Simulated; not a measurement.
# Si: a two-dimensional strain map

Aim: for Si, map the energy over biaxial and axial strain.

Method: DFT LDA, scalar-relativistic, plane waves, PAW.

### Step 1. Starting point

Symmetry: P6/mmm, No. 191, hexagonal system. The conventional cell has a = 2.621 Å, b = 2.621 Å, c = 2.466 Å, α = 90.00°, β = 90.00°, γ = 120.00°. Around Si (site symmetry 6/mmm) lie 8 Si at 2.47 to 2.62 Å.

As a file:

```xyz
1
Lattice="2.6205 0.0000 0.0000 -1.3103 2.2695 0.0000 0.0000 0.0000 2.4664" Properties=species:S:1:pos:R:3 pbc="T T T"
Si    0.0000    0.0000    0.0000
```

It goes back to an entry of the Materials Project, which need not be the stable form.

The cell is taken as given, not relaxed at this level.

### Step 2. Zero of energy

The reference gives a free energy of -608.4280 eV, pressure -0.84 GPa, largest force 0.000 eV/Å and gap on the mesh none (metal). It was computed beforehand with the settings of the runs below.

### Step 3. Next: a two-dimensional strain map

The cell is strained by p along both x and y and by q along z, with fractional coordinates fixed.

### Step 4. p = -0.050, q = -0.050

input.yaml

```yaml
crystal:
  lattice:
    - [2.4895156742, 0.0, 0.0]
    - [-1.2447578371, 2.1559838169, 0.0]
    - [0.0, 0.0, 2.3430366705]
  atoms:
    - { symbol: Si, position: [0.0, 0.0, 0.0] }
basis:
  ecutwfc: 420
kpoints:
  mp_grid: { grid: [24, 24, 20] }
hamiltonian:
  xc: lda
scf:
  occupations: { method: gaussian, width: 0.15 }
output:
  forces: true
  stress: true
  eigenvalues: true
```

Started as:

```sh
$ dft run input.yaml --threads 1 --pin off --max-ram 2560MiB --backend cpu --events-out ev --progress --plain --runs-dir out
```

The program printed, cut to the lines that bear on the results:

```text
Warning: RAYON_NUM_THREADS=1 ignored (pool sized by the plan → 1); use --threads N
[...]
Pseudopotentials: kind: paw
Pseudopotential: Si, paw, valence charge 4, recommended cutoff 420 eV (normal), Si.paw
Functional definition: SPW92
[...]
Crystal: 1 atoms, lattice volume = 12.576 Å³
Basis set: ecut = 420 eV, 241 PW (Γ)
Bands: 6, of which v1, the nominal top of the filled ones, is band 2 counted from 1 (1 counted from 0)
Symmetry: 24 space group operations
Space group: P6/mmm (ITA 191), of the structure as read, at distance tolerance 2.3e-5 Å
k-points: 671 of 11520
[...]
SCF iter   1: F=—  HF=-608.301959 eV  |F-HF|=—  |Δ(HF+E_count)|=         —  Δρ=6.51e-3  dr2=4.78e-3  ethr=1.77e-3  ⟨swp⟩=5.1  Hψ=37921  notcnv=0
[...]
SCF iter   6: F=-608.299746 eV  HF=-608.299746 eV  |F-HF|=1.14e-13  |Δ(HF+E_count)|=  4.09e-12  Δρ=6.05e-8  dr2=3.05e-13  ethr=1.00e-12  ⟨swp⟩=1.4  Hψ=12286  notcnv=0
[...]
SCF converged after 6 iterations
Free energy (F): -608.299746 eV
[...]
E sigma→0 (E₀):  -608.297632 eV
Entropy (-TS):   -0.004228 eV (-4.228 meV/atom)
Fermi energy:    12.264361 eV
[...]
--- Forces (eV/Å), atoms counted from 1 ---
  atom   1  Si     0.00000000     0.00000000     0.00000000
[...]
--- Stress (GPa, compression-positive) ---
       22.646153      -0.000000       0.000000
       -0.000000      22.646153       0.000000
        0.000000       0.000000      26.036538
  P = ⅓ Tr σ = 23.7763 GPa (237.763 kbar)
--- Band table (eV; the first three rows and the last of 671) ---
  k-point 0: bands = ["-3.2969", "19.8708", "21.3009", "24.2257", "24.2257", "25.1001"]
[...]
```

Run time: 9.3 s. Hardware: 1 thread of Intel Xeon at 2.50GHz (Skylake/Cascade Lake), shared host; peak memory 0.36 GiB.

### Step 5. p = -0.050, q = 0.000

input.yaml, as its differences from that of step 4:

```diff
@@ -4,3 +4,3 @@
     - [-1.2447578371, 2.1559838169, 0.0]
-    - [0.0, 0.0, 2.3430366705]
+    - [0.0, 0.0, 2.46635439]
   atoms:
```

Started as:

```sh
$ dft run input.yaml --threads 1 --pin off --max-ram 2560MiB --backend cpu --events-out ev --progress --plain --runs-dir out
```

The program printed, cut to the lines that bear on the results:

```text
[...]
SCF converged after 6 iterations
Free energy (F): -608.355173 eV
[...]
E sigma→0 (E₀):  -608.353194 eV
Entropy (-TS):   -0.003958 eV (-3.958 meV/atom)
Fermi energy:    11.455939 eV
[...]
--- Forces (eV/Å), atoms counted from 1 ---
  atom   1  Si    -0.00000000     0.00000000     0.00000000
[...]
--- Stress (GPa, compression-positive) ---
       18.776573       0.000000       0.000000
        0.000000      18.776573       0.000000
        0.000000       0.000000       3.135271
  P = ⅓ Tr σ = 13.5628 GPa (135.628 kbar)
--- Band table (eV; the first three rows and the last of 671) ---
  k-point 0: bands = ["-3.6003", "18.4426", "18.4747", "23.9260", "23.9260", "24.6886"]
[...]
```

Wall time 9.2 s (1 thread of Intel Xeon at 2.50GHz (Skylake/Cascade Lake), shared host); peak memory 0.36 GiB.

### Step 6. Point p = -0.050, q = 0.050

input.yaml, as its differences from that of step 5:

```diff
@@ -4,3 +4,3 @@
     - [-1.2447578371, 2.1559838169, 0.0]
-    - [0.0, 0.0, 2.46635439]
+    - [0.0, 0.0, 2.5896721095]
   atoms:
```

Started as:

```sh
$ dft run input.yaml --threads 1 --pin off --max-ram 2560MiB --backend cpu --events-out ev --progress --plain --runs-dir out
```

The program printed, cut to the lines that bear on the results:

```text
[...]
SCF converged after 6 iterations
Free energy (F): -608.337481 eV
[...]
E sigma→0 (E₀):  -608.335408 eV
Entropy (-TS):   -0.004146 eV (-4.146 meV/atom)
Fermi energy:    10.724827 eV
[...]
--- Forces (eV/Å), atoms counted from 1 ---
  atom   1  Si     0.00000000     0.00000000     0.00000000
[...]
--- Stress (GPa, compression-positive) ---
       15.725120       0.000000       0.000000
        0.000000      15.725120       0.000000
        0.000000       0.000000     -10.769371
  P = ⅓ Tr σ = 6.8936 GPa (68.936 kbar)
--- Band table (eV; the first three rows and the last of 671) ---
  k-point 0: bands = ["-3.9028", "16.0616", "17.0347", "23.6048", "23.6048", "24.2693"]
[...]
```

It took 9.8 s on 1 thread of Intel Xeon at 2.50GHz (Skylake/Cascade Lake), shared host; peak memory 0.36 GiB.

### Step 7. p = 0.000, q = -0.050

input.yaml, as its differences from that of step 6:

```diff
@@ -2,5 +2,5 @@
   lattice:
-    - [2.4895156742, 0.0, 0.0]
-    - [-1.2447578371, 2.1559838169, 0.0]
-    - [0.0, 0.0, 2.5896721095]
+    - [2.6205428149, 0.0, 0.0]
+    - [-1.3102714075, 2.2694566494, 0.0]
+    - [0.0, 0.0, 2.3430366705]
   atoms:
```

Started as:

```sh
$ dft run input.yaml --threads 1 --pin off --max-ram 2560MiB --backend cpu --events-out ev --progress --plain --runs-dir out
```

The program printed, cut to the lines that bear on the results:

```text
[...]
SCF converged after 6 iterations
Free energy (F): -608.395406 eV
[...]
E sigma→0 (E₀):  -608.393394 eV
Entropy (-TS):   -0.004025 eV (-4.025 meV/atom)
Fermi energy:    10.766307 eV
[...]
--- Forces (eV/Å), atoms counted from 1 ---
  atom   1  Si     0.00000000    -0.00000000     0.00000000
[...]
--- Stress (GPa, compression-positive) ---
        2.087163       0.000000      -0.000000
        0.000000       2.087163       0.000000
       -0.000000       0.000000      16.811898
  P = ⅓ Tr σ = 6.9954 GPa (69.954 kbar)
--- Band table (eV; the first three rows and the last of 671) ---
  k-point 0: bands = ["-3.8065", "18.7381", "20.5066", "20.5066", "20.7478", "22.6297"]
[...]
```

Run time: 9.4 s. Hardware: 1 thread of Intel Xeon at 2.50GHz (Skylake/Cascade Lake), shared host; peak memory 0.37 GiB.

### Step 8. At p = 0.000, q = 0.050

input.yaml, as its differences from that of step 7:

```diff
@@ -4,3 +4,3 @@
     - [-1.3102714075, 2.2694566494, 0.0]
-    - [0.0, 0.0, 2.3430366705]
+    - [0.0, 0.0, 2.5896721095]
   atoms:
```

Started as:

```sh
$ dft run input.yaml --threads 1 --pin off --max-ram 2560MiB --backend cpu --events-out ev --progress --plain --runs-dir out
```

The program printed, cut to the lines that bear on the results:

```text
Warning: RAYON_NUM_THREADS=1 ignored (pool sized by the plan → 1); use --threads N
[...]
Pseudopotentials: kind: paw
Pseudopotential: Si, paw, valence charge 4, recommended cutoff 420 eV (normal), Si.paw
Functional definition: SPW92
[...]
Crystal: 1 atoms, lattice volume = 15.401 Å³
Basis set: ecut = 420 eV, 315 PW (Γ)
Bands: 6, of which v1, the nominal top of the filled ones, is band 2 counted from 1 (1 counted from 0)
Symmetry: 24 space group operations
Space group: P6/mmm (ITA 191), of the structure as read, at distance tolerance 2.5e-5 Å
k-points: 671 of 11520
[...]
SCF iter   1: F=—  HF=-608.393668 eV  |F-HF|=—  |Δ(HF+E_count)|=         —  Δρ=4.80e-3  dr2=3.08e-3  ethr=1.77e-3  ⟨swp⟩=5.1  Hψ=37667  notcnv=0
[...]
SCF iter   6: F=-608.392323 eV  HF=-608.392323 eV  |F-HF|=2.27e-13  |Δ(HF+E_count)|=   2.13e-9  Δρ=8.42e-8  dr2=4.96e-13  ethr=1.29e-10  ⟨swp⟩=1.6  Hψ=12371  notcnv=0
[...]
SCF converged after 6 iterations
Free energy (F): -608.392323 eV
[...]
E sigma→0 (E₀):  -608.390030 eV
Entropy (-TS):   -0.004587 eV (-4.587 meV/atom)
Fermi energy:    9.378222 eV
[...]
--- Forces (eV/Å), atoms counted from 1 ---
  atom   1  Si    -0.00000000     0.00000000     0.00000000
[...]
--- Stress (GPa, compression-positive) ---
       -1.916986       0.000000       0.000000
        0.000000      -1.916986       0.000000
        0.000000       0.000000     -13.273234
  P = ⅓ Tr σ = -5.7024 GPa (-57.024 kbar)
--- Band table (eV; the first three rows and the last of 671) ---
  k-point 0: bands = ["-4.3092", "15.5915", "16.3492", "19.9857", "19.9857", "21.9233"]
[...]
```

Wall time 10 s (1 thread of Intel Xeon at 2.50GHz (Skylake/Cascade Lake), shared host); peak memory 0.37 GiB.

### Step 9. At p = 0.050, q = -0.050

input.yaml, as its differences from that of step 8:

```diff
@@ -2,5 +2,5 @@
   lattice:
-    - [2.6205428149, 0.0, 0.0]
-    - [-1.3102714075, 2.2694566494, 0.0]
-    - [0.0, 0.0, 2.5896721095]
+    - [2.7515699556, 0.0, 0.0]
+    - [-1.3757849778, 2.3829294819, 0.0]
+    - [0.0, 0.0, 2.3430366705]
   atoms:
```

Started as:

```sh
$ dft run input.yaml --threads 1 --pin off --max-ram 2560MiB --backend cpu --events-out ev --progress --plain --runs-dir out
```

The program printed, cut to the lines that bear on the results:

```text
Warning: RAYON_NUM_THREADS=1 ignored (pool sized by the plan → 1); use --threads N
[...]
Pseudopotentials: kind: paw
Pseudopotential: Si, paw, valence charge 4, recommended cutoff 420 eV (normal), Si.paw
Functional definition: SPW92
[...]
Crystal: 1 atoms, lattice volume = 15.363 Å³
Basis set: ecut = 420 eV, 277 PW (Γ)
Bands: 6, of which v1, the nominal top of the filled ones, is band 2 counted from 1 (1 counted from 0)
Symmetry: 24 space group operations
Space group: P6/mmm (ITA 191), of the structure as read, at distance tolerance 2.5e-5 Å
k-points: 671 of 11520
[...]
SCF iter   1: F=—  HF=-608.355974 eV  |F-HF|=—  |Δ(HF+E_count)|=         —  Δρ=4.18e-3  dr2=2.33e-3  ethr=1.77e-3  ⟨swp⟩=5.0  Hψ=38051  notcnv=0
[...]
SCF iter   6: F=-608.354927 eV  HF=-608.354927 eV  |F-HF|=1.82e-12  |Δ(HF+E_count)|=   4.01e-9  Δρ=1.63e-7  dr2=4.12e-12  ethr=2.39e-10  ⟨swp⟩=1.7  Hψ=12552  notcnv=0
[...]
SCF converged after 6 iterations
Free energy (F): -608.354927 eV
[...]
E sigma→0 (E₀):  -608.353260 eV
Entropy (-TS):   -0.003334 eV (-3.334 meV/atom)
Fermi energy:    9.403485 eV
[...]
--- Forces (eV/Å), atoms counted from 1 ---
  atom   1  Si    -0.00000000     0.00000000     0.00000000
[...]
--- Stress (GPa, compression-positive) ---
      -10.505743       0.000000       0.000000
        0.000000     -10.505743       0.000000
        0.000000       0.000000      12.413904
  P = ⅓ Tr σ = -2.8659 GPa (-28.659 kbar)
--- Band table (eV; the first three rows and the last of 671) ---
  k-point 0: bands = ["-4.2718", "17.3649", "17.3649", "17.4705", "20.2135", "20.4744"]
[...]
```

Wall time 10 s (1 thread of Intel Xeon at 2.50GHz (Skylake/Cascade Lake), shared host); peak memory 0.37 GiB.

### Step 10. p = 0.050, q = 0.000

input.yaml, as its differences from that of step 9:

```diff
@@ -4,3 +4,3 @@
     - [-1.3757849778, 2.3829294819, 0.0]
-    - [0.0, 0.0, 2.3430366705]
+    - [0.0, 0.0, 2.46635439]
   atoms:
```

Started as:

```sh
$ dft run input.yaml --threads 1 --pin off --max-ram 2560MiB --backend cpu --events-out ev --progress --plain --runs-dir out
```

The program printed, cut to the lines that bear on the results:

```text
[...]
SCF converged after 6 iterations
Free energy (F): -608.366942 eV
[...]
E sigma→0 (E₀):  -608.364488 eV
Entropy (-TS):   -0.004909 eV (-4.909 meV/atom)
Fermi energy:    8.798296 eV
[...]
--- Forces (eV/Å), atoms counted from 1 ---
  atom   1  Si     0.00000000    -0.00000000     0.00000000
[...]
--- Stress (GPa, compression-positive) ---
      -11.005732      -0.000000       0.000000
        0.000000     -11.005732       0.000000
        0.000000       0.000000      -4.908596
  P = ⅓ Tr σ = -8.9734 GPa (-89.734 kbar)
--- Band table (eV; the first three rows and the last of 671) ---
  k-point 0: bands = ["-4.4757", "16.6010", "17.1602", "17.1602", "17.4704", "20.1759"]
[...]
```

Run time: 16 s. Hardware: 1 thread of Intel Xeon at 2.50GHz (Skylake/Cascade Lake), shared host; peak memory 0.38 GiB.

### Step 11. p = 0.050, q = 0.050

input.yaml, as its differences from that of step 10:

```diff
@@ -4,3 +4,3 @@
     - [-1.3757849778, 2.3829294819, 0.0]
-    - [0.0, 0.0, 2.46635439]
+    - [0.0, 0.0, 2.5896721095]
   atoms:
@@ -19 +19,5 @@
   eigenvalues: true
+  write_density: true
+  write_potential: true
+  elf: true
+  volumetric_format: npy
```

Started as:

```sh
$ dft run input.yaml --threads 1 --pin off --max-ram 2560MiB --backend cpu --events-out ev --progress --plain --runs-dir out
```

The program printed, cut to the lines that bear on the results:

```text
[...]
SCF converged after 6 iterations
Free energy (F): -608.320141 eV
[...]
E sigma→0 (E₀):  -608.317948 eV
Entropy (-TS):   -0.004387 eV (-4.387 meV/atom)
Fermi energy:    8.182556 eV
[...]
--- Forces (eV/Å), atoms counted from 1 ---
  atom   1  Si     0.00000000     0.00000000     0.00000000
[...]
--- Stress (GPa, compression-positive) ---
      -11.756401       0.000000       0.000000
        0.000000     -11.756401       0.000000
        0.000000       0.000000     -13.553084
  P = ⅓ Tr σ = -12.3553 GPa (-123.553 kbar)
--- Band table (eV; the first three rows and the last of 671) ---
  k-point 0: bands = ["-4.6811", "15.1375", "15.6123", "16.9348", "16.9348", "19.8714"]
[...]
```

It took 15 s on 1 thread of Intel Xeon at 2.50GHz (Skylake/Cascade Lake), shared host; peak memory 0.39 GiB.

Density in a lattice plane of the grid's cell (edges 2.75 and 2.59 Å, at 0.000 of the third edge), which holds Si.

Values in e/Å³, 12 rows by 12 columns:
```
0.09 0.15 0.28 0.36 0.34 0.28 0.26 0.28 0.34 0.36 0.28 0.15
0.25 0.28 0.34 0.36 0.30 0.24 0.22 0.24 0.30 0.36 0.34 0.28
0.40 0.40 0.38 0.32 0.25 0.20 0.17 0.20 0.25 0.32 0.38 0.40
0.44 0.41 0.35 0.27 0.20 0.15 0.14 0.15 0.20 0.27 0.35 0.41
0.40 0.37 0.31 0.23 0.17 0.13 0.11 0.13 0.17 0.23 0.31 0.37
0.38 0.35 0.29 0.22 0.16 0.12 0.10 0.12 0.16 0.22 0.29 0.35
0.40 0.37 0.31 0.23 0.17 0.13 0.11 0.13 0.17 0.23 0.31 0.37
0.44 0.41 0.35 0.27 0.20 0.15 0.14 0.15 0.20 0.27 0.35 0.41
0.40 0.40 0.38 0.32 0.25 0.20 0.17 0.20 0.25 0.32 0.38 0.40
0.25 0.28 0.34 0.36 0.30 0.24 0.22 0.24 0.30 0.36 0.34 0.28
0.09 0.15 0.28 0.36 0.34 0.28 0.26 0.28 0.34 0.36 0.28 0.15
0.03 0.10 0.24 0.36 0.36 0.30 0.27 0.30 0.36 0.36 0.24 0.10
```
Columns run along the first of these edges and rows up along the second, over one cell in 12 and 12 even steps from the bottom left corner. Atoms in the plane (fractional): Si at (0.00, 0.00).

ELF in the same plane.

Ten even steps from ' ' (0.12) to '@' (0.88):
```
++==----==++**########******########**++==----==
====----==++**######****++****######**++==----==
======++++****####**++++==++++**####****++++====
********########**++====--====++**########******
%%%%%%%%%%####**++==--::::::--==++**####%%%%%%%%
@@@@@@@@%%##**++==--::......::--==++**##%%@@@@@@
@@@@@@@@%%##**++--::..      ..::--++**##%%@@@@@@
@@@@@@%%%%##++==::..          ..::==++##%%%%@@@@
@@@@@@%%%%##++==::..          ..::==++##%%%%@@@@
@@@@@@%%%%##++==::..          ..::==++##%%%%@@@@
@@@@@@@@%%##**++--::..      ..::--++**##%%@@@@@@
@@@@@@@@%%##**++==--::......::--==++**##%%@@@@@@
%%%%%%%%%%####**++==--::::::--==++**####%%%%%%%%
********########**++====--====++**########******
======++++****####**++++==++++**####****++++====
====----==++**######****++****######**++==----==
++==----==++**########******########**++==----==
##++==----++**########******########**++----==++
```
Columns run along the first of these edges and rows up along the second, over one cell in 24 and 18 even steps from the bottom left corner. Atoms in the plane (fractional): Si at (0.00, 0.00).

Both are smooth fields of the valence electrons: close to the nuclei they are not physical.

The highest ELF values outside the cores: 0.88 on the Si–Si line, 1.0 Å from Si; 0.73 in the shell around Si, 0.9 Å from Si.

### Step 12. At p = -0.050, q = -0.025

input.yaml

```yaml
crystal:
  lattice:
    - [2.4895156742, 0.0, 0.0]
    - [-1.2447578371, 2.1559838169, 0.0]
    - [0.0, 0.0, 2.4046955302]
  atoms:
    - { symbol: Si, position: [0.0, 0.0, 0.0] }
basis:
  ecutwfc: 420
kpoints:
  mp_grid: { grid: [24, 24, 20] }
hamiltonian:
  xc: lda
scf:
  occupations: { method: gaussian, width: 0.15 }
output:
  forces: true
  stress: true
  eigenvalues: true
```

Started as:

```sh
$ dft run input.yaml --threads 1 --pin off --max-ram 2560MiB --backend cpu --events-out ev --progress --plain --runs-dir out
```

The program printed, cut to the lines that bear on the results:

```text
Warning: RAYON_NUM_THREADS=1 ignored (pool sized by the plan → 1); use --threads N
[...]
Pseudopotentials: kind: paw
Pseudopotential: Si, paw, valence charge 4, recommended cutoff 420 eV (normal), Si.paw
Functional definition: SPW92
[...]
Crystal: 1 atoms, lattice volume = 12.907 Å³
Basis set: ecut = 420 eV, 243 PW (Γ)
Bands: 6, of which v1, the nominal top of the filled ones, is band 2 counted from 1 (1 counted from 0)
Symmetry: 24 space group operations
Space group: P6/mmm (ITA 191), of the structure as read, at distance tolerance 2.3e-5 Å
k-points: 671 of 11520
[...]
SCF iter   1: F=—  HF=-608.341481 eV  |F-HF|=—  |Δ(HF+E_count)|=         —  Δρ=6.20e-3  dr2=4.44e-3  ethr=1.77e-3  ⟨swp⟩=5.1  Hψ=37848  notcnv=0
[...]
SCF iter   6: F=-608.339471 eV  HF=-608.339471 eV  |F-HF|=2.27e-13  |Δ(HF+E_count)|=  1.98e-10  Δρ=6.66e-8  dr2=4.01e-13  ethr=1.35e-11  ⟨swp⟩=1.4  Hψ=12473  notcnv=0
[...]
SCF converged after 6 iterations
Free energy (F): -608.339471 eV
[...]
E sigma→0 (E₀):  -608.337650 eV
Entropy (-TS):   -0.003641 eV (-3.641 meV/atom)
Fermi energy:    11.861989 eV
[...]
--- Forces (eV/Å), atoms counted from 1 ---
  atom   1  Si     0.00000000    -0.00000000     0.00000000
[...]
--- Stress (GPa, compression-positive) ---
       20.843983      -0.000000       0.000000
       -0.000000      20.843983       0.000000
        0.000000       0.000000      12.700668
  P = ⅓ Tr σ = 18.1295 GPa (181.295 kbar)
--- Band table (eV; the first three rows and the last of 671) ---
  k-point 0: bands = ["-3.4490", "19.1578", "19.8308", "24.0788", "24.0788", "24.8958"]
[...]
```

It took 9.8 s on 1 thread of Intel Xeon at 2.50GHz (Skylake/Cascade Lake), shared host; peak memory 0.36 GiB.

### Step 13. Point p = -0.050, q = 0.025

input.yaml, as its differences from that of step 12:

```diff
@@ -4,3 +4,3 @@
     - [-1.2447578371, 2.1559838169, 0.0]
-    - [0.0, 0.0, 2.4046955302]
+    - [0.0, 0.0, 2.5280132497]
   atoms:
```

Started as:

```sh
$ dft run input.yaml --threads 1 --pin off --max-ram 2560MiB --backend cpu --events-out ev --progress --plain --runs-dir out
```

The program printed, cut to the lines that bear on the results:

```text
[...]
SCF converged after 6 iterations
Free energy (F): -608.353600 eV
[...]
E sigma→0 (E₀):  -608.351775 eV
Entropy (-TS):   -0.003651 eV (-3.651 meV/atom)
Fermi energy:    11.078581 eV
[...]
--- Forces (eV/Å), atoms counted from 1 ---
  atom   1  Si    -0.00000000     0.00000000     0.00000000
[...]
--- Stress (GPa, compression-positive) ---
       17.004434       0.000000       0.000000
       -0.000000      17.004434       0.000000
        0.000000       0.000000      -4.527711
  P = ⅓ Tr σ = 9.8271 GPa (98.271 kbar)
--- Band table (eV; the first three rows and the last of 671) ---
  k-point 0: bands = ["-3.7515", "17.2212", "17.7321", "23.7677", "23.7677", "24.4797"]
[...]
```

Run time: 9.7 s. Hardware: 1 thread of Intel Xeon at 2.50GHz (Skylake/Cascade Lake), shared host; peak memory 0.37 GiB.

### Step 14. At p = -0.025, q = -0.050

input.yaml, as its differences from that of step 13:

```diff
@@ -2,5 +2,5 @@
   lattice:
-    - [2.4895156742, 0.0, 0.0]
-    - [-1.2447578371, 2.1559838169, 0.0]
-    - [0.0, 0.0, 2.5280132497]
+    - [2.5550292445, 0.0, 0.0]
+    - [-1.2775146223, 2.2127202332, 0.0]
+    - [0.0, 0.0, 2.3430366705]
   atoms:
```

Started as:

```sh
$ dft run input.yaml --threads 1 --pin off --max-ram 2560MiB --backend cpu --events-out ev --progress --plain --runs-dir out
```

The program printed, cut to the lines that bear on the results:

```text
[...]
SCF converged after 6 iterations
Free energy (F): -608.368636 eV
[...]
E sigma→0 (E₀):  -608.366624 eV
Entropy (-TS):   -0.004026 eV (-4.026 meV/atom)
Fermi energy:    11.497670 eV
[...]
--- Forces (eV/Å), atoms counted from 1 ---
  atom   1  Si     0.00000000    -0.00000000     0.00000000
[...]
--- Stress (GPa, compression-positive) ---
       10.883579       0.000000       0.000000
        0.000000      10.883579       0.000000
        0.000000       0.000000      21.152603
  P = ⅓ Tr σ = 14.3066 GPa (143.066 kbar)
--- Band table (eV; the first three rows and the last of 671) ---
  k-point 0: bands = ["-3.5582", "19.3202", "21.0216", "22.2865", "22.2865", "23.8224"]
[...]
```

It took 9.2 s on 1 thread of Intel Xeon at 2.50GHz (Skylake/Cascade Lake), shared host; peak memory 0.36 GiB.

### Step 15. At p = -0.025, q = 0.000

input.yaml, as its differences from that of step 14:

```diff
@@ -4,3 +4,3 @@
     - [-1.2775146223, 2.2127202332, 0.0]
-    - [0.0, 0.0, 2.3430366705]
+    - [0.0, 0.0, 2.46635439]
   atoms:
```

Started as:

```sh
$ dft run input.yaml --threads 1 --pin off --max-ram 2560MiB --backend cpu --events-out ev --progress --plain --runs-dir out
```

The program printed, cut to the lines that bear on the results:

```text
[...]
SCF converged after 6 iterations
Free energy (F): -608.413015 eV
[...]
E sigma→0 (E₀):  -608.410994 eV
Entropy (-TS):   -0.004043 eV (-4.043 meV/atom)
Fermi energy:    10.746776 eV
[...]
--- Forces (eV/Å), atoms counted from 1 ---
  atom   1  Si     0.00000000    -0.00000000     0.00000000
[...]
--- Stress (GPa, compression-positive) ---
        7.851692       0.000000       0.000000
        0.000000       7.851692       0.000000
        0.000000       0.000000       0.372287
  P = ⅓ Tr σ = 5.3586 GPa (53.586 kbar)
--- Band table (eV; the first three rows and the last of 671) ---
  k-point 0: bands = ["-3.8346", "18.0178", "18.2174", "22.0131", "22.0131", "23.4434"]
[...]
```

Run time: 10 s. Hardware: 1 thread of Intel Xeon at 2.50GHz (Skylake/Cascade Lake), shared host; peak memory 0.36 GiB.

(Continued in part 2 of 2.)
